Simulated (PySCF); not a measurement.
**RbBr: the SCF solver's settings**

The same problem is solved with other solver options, one edit a run.

Program: PySCF 2.14.0. Level of theory: method and basis as typed in the scripts. These are calculated values, not measurements.

4 further runs of the same task are left out: 1 for a known fault of the program, 3 that didn't finish.

## 1. Where the work starts

RbBr: 2 atoms, charge 0, spin multiplicity 1.

Bond lengths: Rb1–Br2 2.953 Å.

## 2. The base run

The input, input.py:

```python
from pyscf import gto, dft

mol = gto.M(
    atom='Rb 0 0 0; Br 0 0 2.953',
    basis='sbkjc',
    ecp={'Rb': 'sbkjc', 'Br': 'sbkjc'},
    charge=0,
    spin=0,
    verbose=4,
)
mf = dft.UKS(mol, xc='camb3lyp')
mf.kernel()
mf.dip_moment()
print('orbital energies (hartree):', [e[max(0, n-3):n+3].round(4) for e, n in zip(mf.mo_energy, mol.nelec)])
```

On the command line:

```bash
$ OMP_NUM_THREADS=1 python input.py
```

Its log is not repeated here.

Base result: E(SCF) = -13.601714 Eh, 7 cycles, μ = 13.39 D.

The bond length is a typed value, not an optimised one.

## 3. DIIS space 20

Variant 1 changes DIIS space: default → 20.

Changes to input.py since step 2:

```diff
@@ -11,2 +11,3 @@
 mf = dft.UKS(mol, xc='camb3lyp')
+mf.diis_space = 20
 mf.kernel()
```

On the command line:

```bash
$ OMP_NUM_THREADS=1 python input.py
```

What it wrote:

```text
PySCF version 2.14.0

[INPUT] verbose = 4
[INPUT] num. atoms = 2
[INPUT] num. electrons = 8
[INPUT] charge = 0
[INPUT] spin (= nelec alpha-beta = 2S) = 0
[INPUT] symmetry False subgroup None
[INPUT] Mole.unit = angstrom
[INPUT] Symbol           X                Y                Z      unit          X                Y                Z       unit  Magmom
[INPUT]  1 Rb     0.000000000000   0.000000000000   0.000000000000 AA    0.000000000000   0.000000000000   0.000000000000 Bohr   0.0
[INPUT]  2 Br     0.000000000000   0.000000000000   2.953000000000 AA    0.000000000000   0.000000000000   5.580361245841 Bohr   0.0

nuclear repulsion = 1.25439907769726
number of shells = 8
number of NR pGTOs = 36
number of NR cGTOs = 16
basis = sbkjc
ecp = {'Rb': 'sbkjc', 'Br': 'sbkjc'}

******** <class 'pyscf.dft.uks.UKS'> ********
method = UKS
initial guess = minao
damping factor = 0
level_shift factor = 0
DIIS = <class 'pyscf.scf.diis.CDIIS'>
diis_start_cycle = 1
diis_space = 20
diis_damp = 0
SCF conv_tol = 1e-09
SCF conv_tol_grad = None
SCF max_cycles = 50
direct_scf = True
direct_scf_tol = 1e-13
number electrons alpha = 4  beta = 4
XC library pyscf.dft.libxc version 7.0.0
    S. Lehtola, C. Steigemann, M. J.T. Oliveira, and M. A.L. Marques.,  SoftwareX 7, 1–5 (2018)
XC functionals = camb3lyp
    T. Yanai, D. P. Tew, and N. C. Handy.,  Chem. Phys. Lett. 393, 51 (2004)
radial grids:
    Treutler-Ahlrichs [JCP 102, 346 (1995); DOI:10.1063/1.469408] (M4) radial grids

becke partition: Becke, JCP 88, 2547 (1988); DOI:10.1063/1.454033
pruning grids: <function nwchem_prune>
grids dens level: 3
symmetrized grids: False
atomic radii adjust function: <function treutler_atomic_radii_adjust>
small_rho_cutoff = 0
Set gradient conv threshold to 3.16228e-05
tot grids = 42336
init E= -13.1713977486395
[... the frontier-level lines of each cycle are left out ...]
cycle= 1 E= -13.5998358811772  delta_E= -0.428  |g|= 0.0333  |ddm|= 1.46
cycle= 2 E= -13.6014378301969  delta_E= -0.0016  |g|= 0.0169  |ddm|= 0.108
cycle= 3 E= -13.601700914614  delta_E= -0.000263  |g|= 0.00171  |ddm|= 0.0354
cycle= 4 E= -13.6017134758241  delta_E= -1.26e-05  |g|= 0.000359  |ddm|= 0.00844
cycle= 5 E= -13.6017139879511  delta_E= -5.12e-07  |g|= 3.46e-05  |ddm|= 0.00192
cycle= 6 E= -13.6017139925737  delta_E= -4.62e-09  |g|= 3.81e-06  |ddm|= 0.000166
cycle= 7 E= -13.601713992649  delta_E= -7.53e-11  |g|= 5.34e-07  |ddm|= 2.52e-05
Extra cycle  E= -13.6017139926497  delta_E= -7.34e-13  |g|= 2.93e-07  |ddm|= 2.19e-06
converged SCF energy = -13.6017139926497  <S^2> = -7.9936058e-15  2S+1 = 1
Dipole moment(X, Y, Z, Debye):  0.00000,  0.00000, -13.38619
orbital energies (hartree): [array([-0.2466, -0.2374, -0.2374, -0.0339,  0.0098,  0.0098]), array([-0.2466, -0.2374, -0.2374, -0.0339,  0.0098,  0.0098])]
```

It took 1.2 s on 1 thread of Arm Neoverse V2, shared host.

Outcome: E(SCF) = -13.601714 Eh (no change), 7 cycles, μ = 13.39 D.

## 4. Point-group symmetry on

Variant 2 changes point-group symmetry: off → on.

Changes to input.py since step 2:

```diff
@@ -8,2 +8,3 @@
     spin=0,
+    symmetry=True,
     verbose=4,
```

On the command line:

```bash
$ OMP_NUM_THREADS=1 python input.py
```

What it wrote (excerpt; [...] marks lines left out):

```text
[lines on the frontier levels of each cycle are left out]
[... 7 set-up lines left out, the same as in an earlier log ...]
[INPUT] symmetry True subgroup None
[... 6 set-up lines left out, the same as in an earlier log ...]
point group symmetry = Coov
symmetry origin: [0.         0.         2.71267561]
symmetry axis x: [1. 0. 0.]
symmetry axis y: [0. 1. 0.]
symmetry axis z: [0. 0. 1.]
num. orbitals of irrep A1 = 8
num. orbitals of irrep E1x = 4
num. orbitals of irrep E1y = 4
[... 6 set-up lines left out, the same as in an earlier log ...]
******** <class 'pyscf.dft.uks_symm.SymAdaptedUKS'> ********
method = SymAdaptedUKS
[... 5 set-up lines left out, the same as in an earlier log ...]
diis_space = 8
[... 17 set-up lines left out, the same as in an earlier log ...]
symmetrized grids: True
[... 2 set-up lines left out, the same as in an earlier log ...]
Freeze 0 electrons in irreps []
    8 free electrons in irreps A1 E1x E1y
[... 2 set-up lines left out, the same as in an earlier log ...]
init E= -13.1713977486395
cycle= 1 E= -13.5998358811772  delta_E= -0.428  |g|= 0.0333  |ddm|= 1.46
cycle= 2 E= -13.6014378301969  delta_E= -0.0016  |g|= 0.0169  |ddm|= 0.108
cycle= 3 E= -13.601700914614  delta_E= -0.000263  |g|= 0.00171  |ddm|= 0.0354
cycle= 4 E= -13.6017134758241  delta_E= -1.26e-05  |g|= 0.000359  |ddm|= 0.00844
cycle= 5 E= -13.6017139879511  delta_E= -5.12e-07  |g|= 3.46e-05  |ddm|= 0.00192
cycle= 6 E= -13.6017139925737  delta_E= -4.62e-09  |g|= 3.81e-06  |ddm|= 0.000166
cycle= 7 E= -13.601713992649  delta_E= -7.53e-11  |g|= 5.34e-07  |ddm|= 2.52e-05
Extra cycle  E= -13.6017139926497  delta_E= -7.35e-13  |g|= 2.93e-07  |ddm|= 2.19e-06
converged SCF energy = -13.6017139926497  <S^2> = -1.5987212e-14  2S+1 = 1
Dipole moment(X, Y, Z, Debye):  0.00000,  0.00000, -13.38619
orbital energies (hartree): [array([-0.2466, -0.2374, -0.2374, -0.0339,  0.0098,  0.0098]), array([-0.2466, -0.2374, -0.2374, -0.0339,  0.0098,  0.0098])]
```

Wall time 1.2 s (1 thread of Arm Neoverse V2, shared host).

This run: E(SCF) = -13.601714 Eh (no change), 7 cycles, μ = 13.39 D.

## 5. Level shift 1 hartree

Variant 3 changes level shift: none → 1 hartree.

Changes to input.py since step 2:

```diff
@@ -11,2 +11,3 @@
 mf = dft.UKS(mol, xc='camb3lyp')
+mf.level_shift = 1.0
 mf.kernel()
```

On the command line:

```bash
$ OMP_NUM_THREADS=1 python input.py
```

What it wrote (excerpt; [...] marks lines left out):

```text
[... 24 set-up lines left out, the same as in an earlier log ...]
level_shift factor = 1.0
[... 25 set-up lines left out, the same as in an earlier log ...]
init E= -13.1713977486395
[... the frontier-level lines of each cycle are left out ...]
cycle= 1 E= -13.4524619338299  delta_E= -0.281  |g|= 0.343  |ddm|= 0.938
cycle= 2 E= -13.5614278619695  delta_E= -0.109  |g|= 0.17  |ddm|= 0.49
cycle= 3 E= -13.5856161958813  delta_E= -0.0242  |g|= 0.105  |ddm|= 0.177
cycle= 4 E= -13.5947192669618  delta_E= -0.0091  |g|= 0.0668  |ddm|= 0.102
cycle= 5 E= -13.5983882665887  delta_E= -0.00367  |g|= 0.0435  |ddm|= 0.06
cycle= 6 E= -13.6000619803992  delta_E= -0.00167  |g|= 0.028  |ddm|= 0.0391
cycle= 7 E= -13.6007879026689  delta_E= -0.000726  |g|= 0.0195  |ddm|= 0.0235
cycle= 8 E= -13.6011859570587  delta_E= -0.000398  |g|= 0.0138  |ddm|= 0.0172
cycle= 9 E= -13.60140416138  delta_E= -0.000218  |g|= 0.00982  |ddm|= 0.0123
cycle= 10 E= -13.6015276501179  delta_E= -0.000123  |g|= 0.00722  |ddm|= 0.00902
[... 17 lines of further cycles left out ...]
cycle= 28 E= -13.6017139334748  delta_E= -3.22e-08  |g|= 0.000103  |ddm|= 0.00014
cycle= 29 E= -13.6017139542713  delta_E= -2.08e-08  |g|= 8.29e-05  |ddm|= 0.000113
cycle= 30 E= -13.6017139677253  delta_E= -1.35e-08  |g|= 6.66e-05  |ddm|= 9.1e-05
cycle= 31 E= -13.6017139764468  delta_E= -8.72e-09  |g|= 5.35e-05  |ddm|= 7.35e-05
cycle= 32 E= -13.6017139821067  delta_E= -5.66e-09  |g|= 4.3e-05  |ddm|= 5.94e-05
cycle= 33 E= -13.6017139857823  delta_E= -3.68e-09  |g|= 3.46e-05  |ddm|= 4.8e-05
cycle= 34 E= -13.6017139881729  delta_E= -2.39e-09  |g|= 2.78e-05  |ddm|= 3.89e-05
cycle= 35 E= -13.6017139897273  delta_E= -1.55e-09  |g|= 2.24e-05  |ddm|= 3.15e-05
cycle= 36 E= -13.60171399074  delta_E= -1.01e-09  |g|= 1.8e-05  |ddm|= 2.55e-05
cycle= 37 E= -13.6017139914019  delta_E= -6.62e-10  |g|= 1.45e-05  |ddm|= 2.07e-05
Extra cycle  E= -13.6017139925219  delta_E= -1.12e-09  |g|= 4.98e-06  |ddm|= 6.36e-05
converged SCF energy = -13.6017139925219  <S^2> = -5.3290705e-15  2S+1 = 1
Dipole moment(X, Y, Z, Debye): -0.00000, -0.00000, -13.38613
orbital energies (hartree): [array([-0.2465, -0.2374, -0.2374, -0.0339,  0.0098,  0.0098]), array([-0.2465, -0.2374, -0.2374, -0.0339,  0.0098,  0.0098])]
```

It took 3.3 s on 1 thread of Arm Neoverse V2, shared host.

Result: E(SCF) = -13.601714 Eh (no change), 37 cycles, μ = 13.39 D.

## 6. Initial guess huckel

Variant 4 changes initial guess: minao → huckel.

Changes to input.py since step 2:

```diff
@@ -11,2 +11,3 @@
 mf = dft.UKS(mol, xc='camb3lyp')
+mf.init_guess = 'huckel'
 mf.kernel()
```

On the command line:

```bash
$ OMP_NUM_THREADS=1 python input.py
```

What it wrote:

```text
[... 22 set-up lines left out, the same as in an earlier log ...]
initial guess = huckel
[... 26 set-up lines left out, the same as in an earlier log ...]
Initial guess from on-the-fly Huckel, doi:10.1021/acs.jctc.8b01089.
Spherically averaged atomic HF for {'Rb', 'Br'}
[... 1 set-up line left out, the same as in an earlier log ...]
******** 1 electron system ********
Atomic HF for atom  Rb  converged. SCF energy = -0.139983884252828
[... 1 set-up line left out, the same as in an earlier log ...]
******** <class 'pyscf.scf.atom_hf.AtomSphAverageRHF'> ********
method = AtomSphAverageRHF
[... 12 set-up lines left out, the same as in an earlier log ...]
atom = Br
[... 1 set-up line left out, the same as in an earlier log ...]
Initial guess from minao.
init E= -12.7446788591525
cycle= 1 E= -12.9541720068065  delta_E= -0.209  |g|=    0  |ddm|= 1.64
cycle= 2 E= -12.9548748944082  delta_E= -0.000703  |g|=    0  |ddm|= 0.0851
cycle= 3 E= -12.954882554226  delta_E= -7.66e-06  |g|=    0  |ddm|= 0.00805
cycle= 4 E= -12.9548825757443  delta_E= -2.15e-08  |g|=    0  |ddm|= 0.000505
cycle= 5 E= -12.9548825757451  delta_E= -8.1e-13  |g|=    0  |ddm|= 1.7e-06
Extra cycle  E= -12.9548825757453  delta_E= -1.65e-13  |g|=    0  |ddm|= 1.32e-06
Atomic HF for atom  Br  converged. SCF energy = -12.9548825757453

[... the frontier-level lines of each cycle are left out ...]
tot grids = 42336
init E= -13.5691655418555
cycle= 1 E= -13.5958145296952  delta_E= -0.0266  |g|= 0.0819  |ddm|= 0.555
cycle= 2 E= -13.6002028723084  delta_E= -0.00439  |g|= 0.0397  |ddm|= 0.228
cycle= 3 E= -13.6017114461646  delta_E= -0.00151  |g|= 0.000966  |ddm|= 0.0785
cycle= 4 E= -13.6017139043433  delta_E= -2.46e-06  |g|= 0.000135  |ddm|= 0.00401
cycle= 5 E= -13.6017139887911  delta_E= -8.44e-08  |g|= 2.88e-05  |ddm|= 0.000762
cycle= 6 E= -13.6017139926171  delta_E= -3.83e-09  |g|= 2.9e-06  |ddm|= 0.000178
cycle= 7 E= -13.6017139926492  delta_E= -3.2e-11  |g|= 4.7e-07  |ddm|= 1.72e-05
Extra cycle  E= -13.6017139926497  delta_E= -5.36e-13  |g|= 1.85e-07  |ddm|= 1.56e-06
converged SCF energy = -13.6017139926497  <S^2> = 6.3060668e-13  2S+1 = 1
Dipole moment(X, Y, Z, Debye):  0.00000,  0.00000, -13.38619
orbital energies (hartree): [array([-0.2466, -0.2374, -0.2374, -0.0339,  0.0098,  0.0098]), array([-0.2466, -0.2374, -0.2374, -0.0339,  0.0098,  0.0098])]
```

Run time: 1.2 s. Hardware: 1 thread of Arm Neoverse V2, shared host.

Result: E(SCF) = -13.601714 Eh (no change), 7 cycles, μ = 13.39 D.

## 7. Comparison

| run | E(SCF) (hartree) | from base (eV) | cycles | gap (eV) | SCF dipole (D) |
| --- | --- | --- | --- | --- | --- |
| base | -13.601714 | 0 | 7 | 5.54 | 13.39 |
| DIIS space 20 | -13.601714 | 0.0000 | 7 | 5.54 | 13.39 |
| point-group symmetry on | -13.601714 | 0.0000 | 7 | 5.54 | 13.39 |
| level shift 1 hartree | -13.601714 | 0.0000 | 37 | 5.54 | 13.39 |
| initial guess huckel | -13.601714 | 0.0000 | 7 | 5.54 | 13.39 |

Wall time on 1 thread of Arm Neoverse V2, shared host, start-up included: base 1.2 s; DIIS space 20 1.2 s; point-group symmetry on 1.2 s; level shift 1 hartree 3.3 s; initial guess huckel 1.2 s.

Distance from each run's final energy (log10 hartree) by cycle:

| run | cycle 1 | cycle 2 | cycle 3 | cycle 5 | cycle 8 | cycle 12 |
| --- | --- | --- | --- | --- | --- | --- |
| base | -2.7 | -3.6 | -4.9 | -8.3 | done | done |
| DIIS space 20 | -2.7 | -3.6 | -4.9 | -8.3 | done | done |
| point-group symmetry on | -2.7 | -3.6 | -4.9 | -8.3 | done | done |
| level shift 1 hartree | -0.8 | -1.4 | -1.8 | -2.5 | -3.3 | -4.1 |
| initial guess huckel | -2.2 | -2.8 | -5.6 | -8.4 | done | done |

What this shows: The SCF energy stays the same, to the digits that matter, with DIIS space 20 or point-group symmetry on or level shift 1 hartree or initial guess huckel. The base needs 7 cycles and the run with level shift 1 hartree needs 37. The cycles with DIIS space 20 repeat those of the base digit for digit, so the setting never acted.
